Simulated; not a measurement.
**GeN+ (triplet): PBE0, B3LYP over a scan of the distance Ge1–N2, cc-pVDZ**

Aim: run GeN+ (triplet) with these functionals over a scan of the distance Ge1–N2, and hold them against the top wave-function level at the same points.

Computed with an electronic-structure code, Gaussian basis. Level: cc-pVDZ, all electrons in the functionals.

Plan: PBE0, B3LYP, at 1.500 Å; 1.729 Å; 1.901 Å; 2.111 Å; 2.363 Å; 2.638 Å; 3.094 Å; 3.478 Å; 4.132 Å; 5.019 Å; 6.577 Å.

3 further runs of the same task are left out: 2 for a known fault of the program, 1 that didn't finish. Runs told in other sessions of the task aren't counted.

## Step 1: What is computed

The geometry derives from a PBE0/def2-TZVP stationary point (not a proven minimum). One bond is set to the value named and the two fragments are kept rigid. No spin-orbit coupling is included. The filled d shell of Ge may be among the frozen orbitals whatever the setting's name suggests.

2 atoms, charge 1, spin multiplicity 3.

Atoms are counted from 1 here; the program's logs count them from 0.

Bond lengths: Ge1–N2 1.901 Å.

Coordinates:

```xyz
2
charge 1, multiplicity 3
Ge    0.00000    0.00000    0.00000
N     0.00000    0.00000    1.90110
```

No dispersion term is added. B3LYP takes the VWN-RPA correlation.

The geometry shown and the zero of energy belong to the point 1.901 Å. The yardstick, FCI, and other wave-function levels (R restricted, U unrestricted, valence and pair active spaces) come from earlier runs.

## Step 2: PBE0, 1.500 Å

in.yaml

```yaml
crystal:
  periodic: [false, false, false]
  atoms:
    - {symbol: Ge, position_ang: [0.000000, 0.000000, 0.000000]}
    - {symbol: N, position_ang: [0.000000, 0.000000, 1.500000]}
basis:
  gaussian: {orbitals: cc-pVDZ}
total_charge: 1
magnetization: {spin_polarized: true, initial_magnetization: 2}
hamiltonian: {xc: {name: PBE0}}
output: {orbitals: {seedname: orbitals}}
```

Launch:

```bash
dft run in.yaml --threads 1 --pin off --events-out ev --progress --plain --max-ram 4096MiB --backend cpu
```

Output:

```text
Functional definition: PBE0
  name "PBE0"
  cite "Adamo & Barone, J. Chem. Phys. 110, 6158 (1999) doi:10.1063/1.478522"
  cite "Perdew, Burke & Ernzerhof, Phys. Rev. Lett. 77, 3865 (1996) doi:10.1103/PhysRevLett.77.3865"
  parent pbe
  parameter a = 0.25
  parameter kappa = 0.804
  parameter beta = 0.06672455060314922
  exchange = (1 - a)*pbe_x(kappa = kappa, mu = beta*pi^2/3) + a*exact_x
  correlation = pbe_c(beta = beta)
470 factors; integrals over basis functions are off by at most 6.2e-4 eV
mean field evaluation 1: about -57965.7780 eV, gradient 5.7e1 eV
mean field evaluation 2: about -57888.0901 eV, gradient 1.0e2 eV
mean field evaluation 4: about -57983.4946 eV, gradient 5.8e0 eV
mean field evaluation 8: about -57983.7393 eV, gradient 1.1e-1 eV
mean field evaluation 16: about -57983.7591 eV, gradient 3.4e-4 eV
mean field evaluation 32: about -57983.6225 eV, gradient 1.3e0 eV
mean field -57983.75906657 eV, -2130.8638428928 hartree, gradient 8.8e-6 eV, S^2 2.011404; 2 other end points of the search recorded, 0 dependent functions left out
reference -57983.75908376 eV, -2130.8638435247 hartree; 20, 18 occupied and 21, 23 virtual orbitals, 470 factors
Total energy: -57983.75908376 eV, -2130.8638435247 hartree
```

Wall time 1.6 s (1 thread of AMD EPYC 7R13, shared host).

From the report: ⟨S²⟩ of the determinant 2.011 (pure triplet: 2.00).

## Step 3: PBE0, 1.729 Å

Edit in.yaml of step 2 so:

```diff
@@ -4,3 +4,3 @@
     - {symbol: Ge, position_ang: [0.000000, 0.000000, 0.000000]}
-    - {symbol: N, position_ang: [0.000000, 0.000000, 1.500000]}
+    - {symbol: N, position_ang: [0.000000, 0.000000, 1.729000]}
 basis:
```

Launched as before.

Output (excerpt; [...] marks lines left out):

```text
Functional definition: PBE0
  name "PBE0"
  cite "Adamo & Barone, J. Chem. Phys. 110, 6158 (1999) doi:10.1063/1.478522"
  cite "Perdew, Burke & Ernzerhof, Phys. Rev. Lett. 77, 3865 (1996) doi:10.1103/PhysRevLett.77.3865"
  parent pbe
[...]
465 factors; integrals over basis functions are off by at most 4.8e-4 eV
[...]
mean field -57985.49660272 eV, -2130.9276961688 hartree, gradient 7.5e-6 eV, S^2 2.027906; 4 other end points of the search recorded, 0 dependent functions left out
reference -57985.49662024 eV, -2130.9276968127 hartree; 20, 18 occupied and 21, 23 virtual orbitals, 465 factors
Total energy: -57985.49662024 eV, -2130.9276968127 hartree
```

It took 3.2 s on 1 thread of AMD EPYC 7R13, shared host.

From the report: ⟨S²⟩ of the determinant 2.028 (pure triplet: 2.00).

## Step 4: PBE0, 1.901 Å

in.yaml

```yaml
crystal:
  periodic: [false, false, false]
  atoms:
    - {symbol: Ge, position_ang: [0.000000, 0.000000, 0.000000]}
    - {symbol: N, position_ang: [0.000000, 0.000000, 1.901100]}
basis:
  gaussian: {orbitals: cc-pVDZ}
total_charge: 1
magnetization: {spin_polarized: true, initial_magnetization: 2}
hamiltonian: {xc: {name: PBE0}}
output: {forces: true, orbitals: {seedname: orbitals}}
```

Launched as before.

Output (excerpt; [...] marks lines left out):

```text
Functional definition: PBE0
  name "PBE0"
  cite "Adamo & Barone, J. Chem. Phys. 110, 6158 (1999) doi:10.1063/1.478522"
  cite "Perdew, Burke & Ernzerhof, Phys. Rev. Lett. 77, 3865 (1996) doi:10.1103/PhysRevLett.77.3865"
  parent pbe
[...]
465 factors; integrals over basis functions are off by at most 4.7e-4 eV
[...]
mean field -57985.90486428 eV, -2130.9426995042 hartree, gradient 7.5e-6 eV, S^2 2.006394; 3 other end points of the search recorded, 0 dependent functions left out
[...]
reference -57985.90488216 eV, -2130.9427001612 hartree; 20, 18 occupied and 21, 23 virtual orbitals, 465 factors
Total energy: -57985.90488216 eV, -2130.9427001612 hartree
Atom 0 at     0.000000     0.000000     0.000000 Å, force     0.000000    -0.000000    -0.366566 eV/Å
Atom 1 at     0.000000     0.000000     1.901100 Å, force    -0.000000     0.000000     0.366566 eV/Å
Dipole moment:     0.000000     0.000000    -0.333849 e Å
```

Wall time 2.9 s (1 thread of AMD EPYC 7R13, shared host).

From the report: ⟨S²⟩ of the determinant 2.006 (pure triplet: 2.00).

## Step 5: PBE0, 2.111 Å

Edit in.yaml of step 4 so:

```diff
@@ -4,3 +4,3 @@
     - {symbol: Ge, position_ang: [0.000000, 0.000000, 0.000000]}
-    - {symbol: N, position_ang: [0.000000, 0.000000, 1.901100]}
+    - {symbol: N, position_ang: [0.000000, 0.000000, 2.111000]}
 basis:
```

Same command.

Output (excerpt; [...] marks lines left out):

```text
Functional definition: PBE0
  name "PBE0"
  cite "Adamo & Barone, J. Chem. Phys. 110, 6158 (1999) doi:10.1063/1.478522"
  cite "Perdew, Burke & Ernzerhof, Phys. Rev. Lett. 77, 3865 (1996) doi:10.1103/PhysRevLett.77.3865"
  parent pbe
[...]
465 factors; integrals over basis functions are off by at most 5.8e-4 eV
[...]
mean field -57985.67626142 eV, -2130.9342985043 hartree, gradient 1.2e-5 eV, S^2 2.014508; 3 other end points of the search recorded, 0 dependent functions left out
[...]
reference -57985.67627947 eV, -2130.9342991676 hartree; 20, 18 occupied and 21, 23 virtual orbitals, 465 factors
Total energy: -57985.67627947 eV, -2130.9342991676 hartree
Atom 0 at     0.000000     0.000000     0.000000 Å, force     0.000000    -0.000000     2.104268 eV/Å
Atom 1 at     0.000000     0.000000     2.111000 Å, force    -0.000000     0.000000    -2.104268 eV/Å
Dipole moment:     0.000000    -0.000000    -0.436979 e Å
```

Wall time 2.9 s (1 thread of AMD EPYC 7R13, shared host).

From the report: ⟨S²⟩ of the determinant 2.015 (pure triplet: 2.00).

From 1.901 Å: +22.1 kJ/mol.

## Step 6: PBE0, 2.363 Å

in.yaml

```yaml
crystal:
  periodic: [false, false, false]
  atoms:
    - {symbol: Ge, position_ang: [0.000000, 0.000000, 0.000000]}
    - {symbol: N, position_ang: [0.000000, 0.000000, 2.363000]}
basis:
  gaussian: {orbitals: cc-pVDZ}
total_charge: 1
magnetization: {spin_polarized: true, initial_magnetization: 2}
hamiltonian: {xc: {name: PBE0}}
output: {orbitals: {seedname: orbitals}}
```

The command is unchanged.

Output (excerpt; [...] marks lines left out):

```text
Functional definition: PBE0
  name "PBE0"
  cite "Adamo & Barone, J. Chem. Phys. 110, 6158 (1999) doi:10.1063/1.478522"
  cite "Perdew, Burke & Ernzerhof, Phys. Rev. Lett. 77, 3865 (1996) doi:10.1103/PhysRevLett.77.3865"
  parent pbe
[...]
465 factors; integrals over basis functions are off by at most 5.1e-4 eV
[...]
mean field -57985.04442075 eV, -2130.9110787879 hartree, gradient 6.1e-6 eV, S^2 2.092797; 3 other end points of the search recorded, 0 dependent functions left out
reference -57985.04443859 eV, -2130.9110794433 hartree; 20, 18 occupied and 21, 23 virtual orbitals, 465 factors
Total energy: -57985.04443859 eV, -2130.9110794433 hartree
```

Run time: 2.7 s. Hardware: 1 thread of AMD EPYC 7R13, shared host.

From the report: ⟨S²⟩ of the determinant 2.093 (pure triplet: 2.00).

From 1.901 Å: +83.0 kJ/mol.

## Step 7: PBE0, 2.638 Å

in.yaml

```yaml
crystal:
  periodic: [false, false, false]
  atoms:
    - {symbol: Ge, position_ang: [0.000000, 0.000000, 0.000000]}
    - {symbol: N, position_ang: [0.000000, 0.000000, 2.638000]}
basis:
  gaussian: {orbitals: cc-pVDZ}
total_charge: 1
magnetization: {spin_polarized: true, initial_magnetization: 2}
hamiltonian: {xc: {name: PBE0}}
output: {forces: true, orbitals: {seedname: orbitals}}
```

Same command.

Output (excerpt; [...] marks lines left out):

```text
Functional definition: PBE0
  name "PBE0"
  cite "Adamo & Barone, J. Chem. Phys. 110, 6158 (1999) doi:10.1063/1.478522"
  cite "Perdew, Burke & Ernzerhof, Phys. Rev. Lett. 77, 3865 (1996) doi:10.1103/PhysRevLett.77.3865"
  parent pbe
[...]
465 factors; integrals over basis functions are off by at most 6.3e-4 eV
[...]
mean field -57984.48138221 eV, -2130.8903875032 hartree, gradient 4.8e-6 eV, S^2 2.445862; 3 other end points of the search recorded, 0 dependent functions left out
[...]
reference -57984.48140074 eV, -2130.8903881840 hartree; 20, 18 occupied and 21, 23 virtual orbitals, 465 factors
Total energy: -57984.48140074 eV, -2130.8903881840 hartree
Atom 0 at     0.000000     0.000000     0.000000 Å, force     0.000000    -0.000000     1.461315 eV/Å
Atom 1 at     0.000000     0.000000     2.638000 Å, force    -0.000000     0.000000    -1.461315 eV/Å
Dipole moment:     0.000000     0.000000    -0.449872 e Å
```

Run time: 3.6 s. Hardware: 1 thread of AMD EPYC 7R13, shared host.

From the report: ⟨S²⟩ of the determinant 2.446 (pure triplet: 2.00).

From 1.901 Å: +137.3 kJ/mol.

## Step 8: PBE0, 3.094 Å

in.yaml

```yaml
crystal:
  periodic: [false, false, false]
  atoms:
    - {symbol: Ge, position_ang: [0.000000, 0.000000, 0.000000]}
    - {symbol: N, position_ang: [0.000000, 0.000000, 3.094000]}
basis:
  gaussian: {orbitals: cc-pVDZ}
total_charge: 1
magnetization: {spin_polarized: true, initial_magnetization: 2}
hamiltonian: {xc: {name: PBE0}}
output: {orbitals: {seedname: orbitals}}
```

Same command.

Output (excerpt; [...] marks lines left out):

```text
Functional definition: PBE0
  name "PBE0"
  cite "Adamo & Barone, J. Chem. Phys. 110, 6158 (1999) doi:10.1063/1.478522"
  cite "Perdew, Burke & Ernzerhof, Phys. Rev. Lett. 77, 3865 (1996) doi:10.1103/PhysRevLett.77.3865"
  parent pbe
[...]
465 factors; integrals over basis functions are off by at most 6.8e-4 eV
[...]
mean field -57984.09447962 eV, -2130.8761690951 hartree, gradient 6.4e-6 eV, S^2 2.886189; 7 other end points of the search recorded, 0 dependent functions left out
reference -57984.09449845 eV, -2130.8761697872 hartree; 20, 18 occupied and 21, 23 virtual orbitals, 465 factors
Total energy: -57984.09449845 eV, -2130.8761697872 hartree
```

Run time: 4.2 s. Hardware: 1 thread of AMD EPYC 7R13, shared host.

From the report: ⟨S²⟩ of the determinant 2.886 (pure triplet: 2.00). The determinant of PBE0 (⟨S²⟩ 2.89) is far from a pure spin state, so its energy mixes those of several spin states; that is harmless only where they are near-degenerate.

From 1.901 Å: +174.7 kJ/mol.

## Step 9: PBE0, 3.478 Å

Edit in.yaml of step 8 so:

```diff
@@ -4,3 +4,3 @@
     - {symbol: Ge, position_ang: [0.000000, 0.000000, 0.000000]}
-    - {symbol: N, position_ang: [0.000000, 0.000000, 3.094000]}
+    - {symbol: N, position_ang: [0.000000, 0.000000, 3.478000]}
 basis:
```

Same command.

Output (excerpt; [...] marks lines left out):

```text
Functional definition: PBE0
  name "PBE0"
  cite "Adamo & Barone, J. Chem. Phys. 110, 6158 (1999) doi:10.1063/1.478522"
  cite "Perdew, Burke & Ernzerhof, Phys. Rev. Lett. 77, 3865 (1996) doi:10.1103/PhysRevLett.77.3865"
  parent pbe
[...]
465 factors; integrals over basis functions are off by at most 6.1e-4 eV
[...]
mean field -57983.97475169 eV, -2130.8717691749 hartree, gradient 6.5e-6 eV, S^2 2.999492; 5 other end points of the search recorded, 0 dependent functions left out
reference -57983.97477108 eV, -2130.8717698875 hartree; 20, 18 occupied and 21, 23 virtual orbitals, 465 factors
Total energy: -57983.97477108 eV, -2130.8717698875 hartree
```

It took 4.5 s on 1 thread of AMD EPYC 7R13, shared host.

From the report: ⟨S²⟩ of the determinant 2.999 (pure triplet: 2.00). The determinant of PBE0 (⟨S²⟩ 3.00) is far from a pure spin state, so its energy mixes those of several spin states; that is harmless only where they are near-degenerate.

From 1.901 Å: +186.2 kJ/mol.

## Step 10: PBE0, 4.132 Å

in.yaml

```yaml
crystal:
  periodic: [false, false, false]
  atoms:
    - {symbol: Ge, position_ang: [0.000000, 0.000000, 0.000000]}
    - {symbol: N, position_ang: [0.000000, 0.000000, 4.132000]}
basis:
  gaussian: {orbitals: cc-pVDZ}
total_charge: 1
magnetization: {spin_polarized: true, initial_magnetization: 2}
hamiltonian: {xc: {name: PBE0}}
output: {forces: true, orbitals: {seedname: orbitals}}
```

The command is unchanged.

Output (excerpt; [...] marks lines left out):

```text
Functional definition: PBE0
  name "PBE0"
  cite "Adamo & Barone, J. Chem. Phys. 110, 6158 (1999) doi:10.1063/1.478522"
  cite "Perdew, Burke & Ernzerhof, Phys. Rev. Lett. 77, 3865 (1996) doi:10.1103/PhysRevLett.77.3865"
  parent pbe
[...]
466 factors; integrals over basis functions are off by at most 2.6e-4 eV
[...]
mean field -57983.87872625 eV, -2130.8682403052 hartree, gradient 5.1e-7 eV, S^2 3.004378; 3 other end points of the search recorded, 0 dependent functions left out
[...]
reference -57983.87874721 eV, -2130.8682410752 hartree; 20, 18 occupied and 21, 23 virtual orbitals, 466 factors
Total energy: -57983.87874721 eV, -2130.8682410752 hartree
Atom 0 at     0.000000     0.000000     0.000000 Å, force    -0.000000     0.000000     0.090859 eV/Å
Atom 1 at     0.000000     0.000000     4.132000 Å, force     0.000000    -0.000000    -0.090859 eV/Å
Dipole moment:     0.000000     0.000000    -0.657242 e Å
```

It took 4.8 s on 1 thread of AMD EPYC 7R13, shared host.

From the report: ⟨S²⟩ of the determinant 3.004 (pure triplet: 2.00). The determinant of PBE0 (⟨S²⟩ 3.00) is far from a pure spin state, so its energy mixes those of several spin states; that is harmless only where they are near-degenerate.

From 1.901 Å: +195.5 kJ/mol.

## Step 11: PBE0, 5.019 Å

Edit in.yaml of step 10 so:

```diff
@@ -4,3 +4,3 @@
     - {symbol: Ge, position_ang: [0.000000, 0.000000, 0.000000]}
-    - {symbol: N, position_ang: [0.000000, 0.000000, 4.132000]}
+    - {symbol: N, position_ang: [0.000000, 0.000000, 5.019000]}
 basis:
```

The command is unchanged.

Output (excerpt; [...] marks lines left out):

```text
Functional definition: PBE0
  name "PBE0"
  cite "Adamo & Barone, J. Chem. Phys. 110, 6158 (1999) doi:10.1063/1.478522"
  cite "Perdew, Burke & Ernzerhof, Phys. Rev. Lett. 77, 3865 (1996) doi:10.1103/PhysRevLett.77.3865"
  parent pbe
[...]
465 factors; integrals over basis functions are off by at most 2.4e-4 eV
[...]
mean field -57983.83563417 eV, -2130.8666567002 hartree, gradient 2.2e-10 eV, S^2 3.004607; 4 other end points of the search recorded, 0 dependent functions left out
[...]
reference -57983.83565594 eV, -2130.8666575003 hartree; 20, 18 occupied and 21, 23 virtual orbitals, 465 factors
Total energy: -57983.83565594 eV, -2130.8666575003 hartree
Atom 0 at     0.000000     0.000000     0.000000 Å, force     0.000000    -0.000000     0.020194 eV/Å
Atom 1 at     0.000000     0.000000     5.019000 Å, force    -0.000000     0.000000    -0.020194 eV/Å
Dipole moment:     0.000000     0.000000    -0.867837 e Å
```

Wall time 6.5 s (1 thread of AMD EPYC 7R13, shared host).

From the report: ⟨S²⟩ of the determinant 3.005 (pure triplet: 2.00). The determinant of PBE0 (⟨S²⟩ 3.00) is far from a pure spin state, so its energy mixes those of several spin states; that is harmless only where they are near-degenerate.

From 1.901 Å: +199.6 kJ/mol.

## Step 12: PBE0, 6.577 Å

Edit in.yaml of step 11 so:

```diff
@@ -4,3 +4,3 @@
     - {symbol: Ge, position_ang: [0.000000, 0.000000, 0.000000]}
-    - {symbol: N, position_ang: [0.000000, 0.000000, 5.019000]}
+    - {symbol: N, position_ang: [0.000000, 0.000000, 6.577000]}
 basis:
```

The command is unchanged.

Output (excerpt; [...] marks lines left out):

```text
Functional definition: PBE0
  name "PBE0"
  cite "Adamo & Barone, J. Chem. Phys. 110, 6158 (1999) doi:10.1063/1.478522"
  cite "Perdew, Burke & Ernzerhof, Phys. Rev. Lett. 77, 3865 (1996) doi:10.1103/PhysRevLett.77.3865"
  parent pbe
[...]
465 factors; integrals over basis functions are off by at most 2.8e-5 eV
[...]
mean field -57983.82543612 eV, -2130.8662819289 hartree, gradient 1.1e-11 eV, S^2 3.004613; 3 other end points of the search recorded, 0 dependent functions left out
[...]
reference -57983.82545979 eV, -2130.8662827988 hartree; 20, 18 occupied and 21, 23 virtual orbitals, 465 factors
Total energy: -57983.82545979 eV, -2130.8662827988 hartree
Atom 0 at     0.000000     0.000000     0.000000 Å, force     0.000000    -0.000000     0.001600 eV/Å
Atom 1 at     0.000000     0.000000     6.577000 Å, force     0.000000     0.000000    -0.001600 eV/Å
Dipole moment:    -0.000000     0.000000    -1.166487 e Å
```

Run time: 7.5 s. Hardware: 1 thread of AMD EPYC 7R13, shared host.

From the report: ⟨S²⟩ of the determinant 3.005 (pure triplet: 2.00). The determinant of PBE0 (⟨S²⟩ 3.00) is far from a pure spin state, so its energy mixes those of several spin states; that is harmless only where they are near-degenerate.

From 1.901 Å: +200.6 kJ/mol.

## Step 13: B3LYP, 1.500 Å

in.yaml

```yaml
crystal:
  periodic: [false, false, false]
  atoms:
    - {symbol: Ge, position_ang: [0.000000, 0.000000, 0.000000]}
    - {symbol: N, position_ang: [0.000000, 0.000000, 1.500000]}
basis:
  gaussian: {orbitals: cc-pVDZ}
total_charge: 1
magnetization: {spin_polarized: true, initial_magnetization: 2}
hamiltonian: {xc: {name: B3LYP}}
```

Launched as before.

Output (excerpt; [...] marks lines left out):

```text
Functional definition: B3LYP
  name "B3LYP"
  cite "Stephens, Devlin, Chabalowski & Frisch, J. Phys. Chem. 98, 11623 (1994) doi:10.1021/j100096a001"
  cite "Becke, Phys. Rev. A 38, 3098 (1988) doi:10.1103/PhysRevA.38.3098"
  cite "Lee, Yang & Parr, Phys. Rev. B 37, 785 (1988) doi:10.1103/PhysRevB.37.785"
  cite "Vosko, Wilk & Nusair, Can. J. Phys. 58, 1200 (1980) doi:10.1139/p80-159"
[...]
470 factors; integrals over basis functions are off by at most 6.2e-4 eV
[...]
mean field -57993.85723277 eV, -2131.2349436561 hartree, gradient 1.5e-5 eV, S^2 2.010045; 2 other end points of the search recorded, 0 dependent functions left out
reference -57993.85738457 eV, -2131.2349492345 hartree; 20, 18 occupied and 21, 23 virtual orbitals, 470 factors
Total energy: -57993.85738457 eV, -2131.2349492345 hartree
```

Run time: 1.9 s. Hardware: 1 thread of AMD EPYC 7R13, shared host.

From the report: ⟨S²⟩ of the determinant 2.010 (pure triplet: 2.00).

## Step 14: B3LYP, 1.729 Å

Edit in.yaml of step 13 so:

```diff
@@ -4,3 +4,3 @@
     - {symbol: Ge, position_ang: [0.000000, 0.000000, 0.000000]}
-    - {symbol: N, position_ang: [0.000000, 0.000000, 1.500000]}
+    - {symbol: N, position_ang: [0.000000, 0.000000, 1.729000]}
 basis:
```

Launched as before.

Output (excerpt; [...] marks lines left out):

```text
Functional definition: B3LYP
  name "B3LYP"
  cite "Stephens, Devlin, Chabalowski & Frisch, J. Phys. Chem. 98, 11623 (1994) doi:10.1021/j100096a001"
  cite "Becke, Phys. Rev. A 38, 3098 (1988) doi:10.1103/PhysRevA.38.3098"
  cite "Lee, Yang & Parr, Phys. Rev. B 37, 785 (1988) doi:10.1103/PhysRevB.37.785"
  cite "Vosko, Wilk & Nusair, Can. J. Phys. 58, 1200 (1980) doi:10.1139/p80-159"
[...]
465 factors; integrals over basis functions are off by at most 4.8e-4 eV
[...]
mean field -57995.64359914 eV, -2131.3005914092 hartree, gradient 9.4e-6 eV, S^2 2.025431; 5 other end points of the search recorded, 0 dependent functions left out
reference -57995.64375354 eV, -2131.3005970833 hartree; 20, 18 occupied and 21, 23 virtual orbitals, 465 factors
Total energy: -57995.64375354 eV, -2131.3005970833 hartree
```

It took 4.1 s on 1 thread of AMD EPYC 7R13, shared host.

From the report: ⟨S²⟩ of the determinant 2.025 (pure triplet: 2.00).

## Step 15: B3LYP, 1.901 Å

Edit in.yaml of step 14 so:

```diff
@@ -4,3 +4,3 @@
     - {symbol: Ge, position_ang: [0.000000, 0.000000, 0.000000]}
-    - {symbol: N, position_ang: [0.000000, 0.000000, 1.729000]}
+    - {symbol: N, position_ang: [0.000000, 0.000000, 1.901100]}
 basis:
```

The command is unchanged.

Output (excerpt; [...] marks lines left out):

```text
Functional definition: B3LYP
  name "B3LYP"
  cite "Stephens, Devlin, Chabalowski & Frisch, J. Phys. Chem. 98, 11623 (1994) doi:10.1021/j100096a001"
  cite "Becke, Phys. Rev. A 38, 3098 (1988) doi:10.1103/PhysRevA.38.3098"
  cite "Lee, Yang & Parr, Phys. Rev. B 37, 785 (1988) doi:10.1103/PhysRevB.37.785"
  cite "Vosko, Wilk & Nusair, Can. J. Phys. 58, 1200 (1980) doi:10.1139/p80-159"
[...]
465 factors; integrals over basis functions are off by at most 4.7e-4 eV
[...]
mean field -57996.05626568 eV, -2131.3157566250 hartree, gradient 8.7e-6 eV, S^2 2.005659; 3 other end points of the search recorded, 0 dependent functions left out
reference -57996.05641896 eV, -2131.3157622579 hartree; 20, 18 occupied and 21, 23 virtual orbitals, 465 factors
Total energy: -57996.05641896 eV, -2131.3157622579 hartree
```

Wall time 2.8 s (1 thread of AMD EPYC 7R13, shared host).

From the report: ⟨S²⟩ of the determinant 2.006 (pure triplet: 2.00).

(Continued in part 2 of 2.)
